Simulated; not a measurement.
BIr under changes of volume

One of the cells (10.832 Å³/atom); the others are scaled copies at fixed shape and fractional positions:

```xyz
2
Lattice="3.0421 0.0000 0.0000 -1.5211 2.6345 0.0000 0.0000 0.0000 2.7030" Properties=species:S:1:pos:R:3 pbc="T T T"
Ir    1.5211    0.8782    0.0000
B     0.0000    0.0000    1.3515
```

The cell comes from a database or a generator and needn't be the stable form of this composition.

```yaml
Program: an electronic-structure code
Functional: LDA
Potentials_or_basis: built-in PAW
Cutoff: "420 eV (not typed: the program's choice for these potentials)"
k_mesh: 10 × 10 × 10
Occupations: fermi-dirac, width 0.05 eV
Spin: no spin polarisation
```

```tsv
volume (Å³/atom)	energy over the lowest point (meV/atom)	pressure (GPa)
10.182	8.86	10.7
10.398	0.00	2.7
10.615	1.31	-4.4
10.832	?	?
11.048	30.20	-16.4
11.265	55.94	-21.5
11.481	88.13	-26.0
```

Q: What does the run at 10.832 Å³/atom give?

A: Energy over the lowest point 11.70 meV/atom; pressure -10.7 GPa.

Worked out: A Birch-Murnaghan fit of order 3 (a polynomial in V^(-2/3)) to the other rows has its minimum at 10.48 Å³/atom with B0 = V·E''(V) = 349 GPa and B' = 4.5 at fixed shape and positions, which overstates the stiffness. It gives 11.72 meV/atom at 10.832 Å³/atom, against the run's 11.70, and -dE/dV = -10.8 GPa, against -10.7.

Energies are extrapolated to zero smearing.

Caveats: the PAW data sets come from PBE, with cores solved anew for the run's functional, which leaves a small shift of forces and pressure.

Time and hardware: 7 timed runs behind this (LDA single point; inputs of 2 atoms) took 1.3 to 1.9 s of wall time each (median 1.3 s), on 2 threads of Arm Neoverse V2. Launch command: `dft run input.yaml --threads 2 --pin off --max-ram 5632MiB --backend cpu --events-out ev --progress --plain --runs-dir out`. The hosts were shared with other jobs. The program was a development build.
